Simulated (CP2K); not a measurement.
# C8H8O (acetophenone), step by step

Aim: a geometry optimisation (singlet C8H8O, MNDO), then energy and gradient (doublet C8H8O+, MNDO), then a geometry optimisation (doublet C8H8O+, MNDO) of C8H8O. 

The calculation is run with CP2K 2026.2.

1 further run of the same task is left out (set aside as unsound or not needed).

**What was measured.**

CRC Handbook of Chemistry and Physics quotes, for the gas at 298.15 K: heat of formation -20.7 kcal/mol.

The results are compared with them further down.

**1. Starting point**

C8H8O: 17 atoms, total charge 0, spin state singlet. SMILES: `CC(=O)c1ccccc1`. The shape is that of a GFN2-xTB optimisation. This is one conformer, not always the lowest. The run starts from this shape.

Some bond lengths: C1–C2 1.510 Å, C2–O3 1.211 Å, C2–C4 1.486 Å, C4–C5 1.394 Å, C5–C6 1.383 Å, C6–C7 1.386 Å, C7–C8 1.386 Å, C4–C9 1.396 Å, C8–C9 1.381 Å, C1–H10 1.088 Å, C1–H11 1.088 Å, C1–H12 1.087 Å, C5–H13 1.079 Å, C6–H14 1.080 Å, C7–H15 1.080 Å, C8–H16 1.080 Å. Some angles: C1–C2–O3 121.5°, C1–C2–C4 117.2°, O3–C2–C4 121.4°, C2–C4–C5 123.4°, C2–C4–C9 117.7°, C5–C4–C9 118.9°, C4–C5–C6 120.2°, C5–C6–C7 120.4°, C6–C7–C8 119.9°, C7–C8–C9 119.8°.

**2. A geometry optimisation at MNDO (run 1)**

qs.inp

```
&GLOBAL
  PROJECT qs
  RUN_TYPE GEO_OPT
  PRINT_LEVEL LOW
&END

&FORCE_EVAL
  METHOD QUICKSTEP
  &DFT
    &QS
      METHOD MNDO
      EPS_DEFAULT 1.0E-10
      &SE
        &COULOMB
          CUTOFF [angstrom] 50
          RC_RANGE [angstrom] 0
        &END
        &EXCHANGE
          CUTOFF [angstrom] 50
          RC_RANGE [angstrom] 0
        &END
      &END
    &END
    &POISSON
      PERIODIC NONE
      POISSON_SOLVER ANALYTIC
    &END
    &SCF
      SCF_GUESS ATOMIC
      EPS_SCF 1.0E-07
      MAX_SCF 80
      ADDED_MOS 4
      &DIAGONALIZATION
        ALGORITHM STANDARD
      &END
      &MIXING
        METHOD DIRECT_P_MIXING
        ALPHA 0.4
      &END
    &END
    &PRINT
      &MOMENTS
        PERIODIC F
        REFERENCE COM
        MAX_MOMENT 1
      &END
      &MULLIKEN OFF
      &END
      &HIRSHFELD OFF
      &END
    &END
  &END
  &SUBSYS
    &CELL
      ABC 14.7 10.7 12.2
      PERIODIC NONE
    &END
    &COORD
      C      2.416330    -0.673740    -0.993800
      C      1.608850    -0.755750     0.279350
      O      2.058260    -1.267050     1.280830
      C      0.238410    -0.180800     0.252570
      C     -0.317170     0.427990    -0.871640
      C     -1.600120     0.941190    -0.821280
      C     -2.344640     0.854870     0.344440
      C     -1.802060     0.251850     1.467710
      C     -0.521140    -0.261570     1.420950
      H      2.557610     0.366100    -1.280440
      H      1.900020    -1.192130    -1.798700
      H      3.386560    -1.136570    -0.832470
      H      0.244610     0.506340    -1.789360
      H     -2.023100     1.411760    -1.696770
      H     -3.345620     1.259160     0.375750
      H     -2.378520     0.183050     2.378260
      H     -0.078280    -0.734690     2.284600
    &END
    &TOPOLOGY
      &CENTER_COORDINATES
      &END
    &END
  &END
&END

&MOTION
  &GEO_OPT
    OPTIMIZER BFGS
    MAX_ITER 100
    MAX_FORCE 4.5E-04
    RMS_FORCE 3.0E-04
  &END
  &PRINT
    &TRAJECTORY
      &EACH
        GEO_OPT 1
      &END
    &END
    &FORCES ON
      &EACH
        GEO_OPT 1
      &END
    &END
    &RESTART OFF
    &END
    &RESTART_HISTORY OFF
    &END
  &END
&END
```

Command:

```sh
$ OMP_NUM_THREADS=1 cp2k.psmp qs.inp > qs.out
```

Log (excerpt; [...] marks lines left out):

```text
CP2K| version string:                                       CP2K version 2026.2
[...]
 GLOBAL| Method name                                                        CP2K
[...]
 GLOBAL| Run type                                                        GEO_OPT
[...]
                             - Atoms:                                         17
[...]
                             - Spherical basis functions:                     44
[...]
 Number of electrons:                                                         46
[...]
     1 P_Mix/Diag. 0.40E+00    0.0     0.80413551       -38.5923128848 -3.86E+01
[...]
  *** SCF run converged in    24 steps ***
[...]
 ENERGY| Total FORCE_EVAL ( QS ) energy [hartree]            -53.557923229524263
[...]
 OPT| Step number                                                              0
[...]
 OPT| Total energy [hartree]                                      -53.5579232295
[...]
 OPT| Step number                                                             11
[...]
 OPT| Total energy [hartree]                                      -53.5677114116
[...]
 OPT| Step number                                                             12
[...]
    15 DIIS/Diag.  0.92E-07    0.0     0.00000008       -53.5677118544  4.26E-14
  *** SCF run converged in    15 steps ***
  Core-core repulsion energy [eV]:                           4887.38615936672977
  Core Hamiltonian energy [eV]:                             -2265.66529866339397
  Two-electron integral energy [eV]:                        -8158.74486058386992
  Electronic energy [eV]:                                   -6345.03772895532893
  Total energy [eV]:                                        -1457.65156958859984
  Atomic reference energy [eV]:                              1457.06506501105082
  Heat of formation [kcal/mol]:                               -13.52511793578940
[...]
 ENERGY| Total FORCE_EVAL ( QS ) energy [hartree]            -53.567711854441171
[...]
```

Run time: 0.76 s. Hardware: 1 thread of Arm Neoverse V1, shared host.

The path in brief:

| step | energy from the first frame kept (eV) | largest force (eV/Å) |
| --- | --- | --- |
| 1 | 0.0000 | 0.4827 |
| 2 | -0.0289 | 0.1890 |
| 3 | -0.0384 | 0.3138 |
| 4 | -0.0393 | 0.2819 |
| 5 | -0.0450 | 0.0768 |
| 6 | -0.0455 | 0.0396 |
| 7 | -0.0458 | 0.0233 |
| 8 | -0.0460 | 0.0172 |
| 9 | -0.0461 | 0.0190 |
| 10 | -0.0463 | 0.0300 |
| 11 | -0.0463 | 0.0177 |
| 12 | -0.0464 | 0.0059 |
| 13 | -0.0464 | 0.0059 |

After the run. Some bond lengths: C1–C2 1.530 Å, C2–O3 1.230 Å, C2–C4 1.508 Å, C4–C5 1.417 Å, C5–C6 1.405 Å, C6–C7 1.405 Å, C7–C8 1.404 Å, C4–C9 1.419 Å, C8–C9 1.406 Å, C1–H10 1.109 Å, C1–H11 1.108 Å, C1–H12 1.109 Å, C5–H13 1.091 Å, C6–H14 1.091 Å, C7–H15 1.090 Å, C8–H16 1.091 Å. Some angles: C1–C2–O3 119.0°, C1–C2–C4 120.2°, O3–C2–C4 120.7°, C2–C4–C5 122.4°, C2–C4–C9 120.3°, C5–C4–C9 117.3°, C4–C5–C6 121.4°, C5–C6–C7 120.3°, C6–C7–C8 119.3°, C7–C8–C9 120.3°.

[end of part 1 of 3]
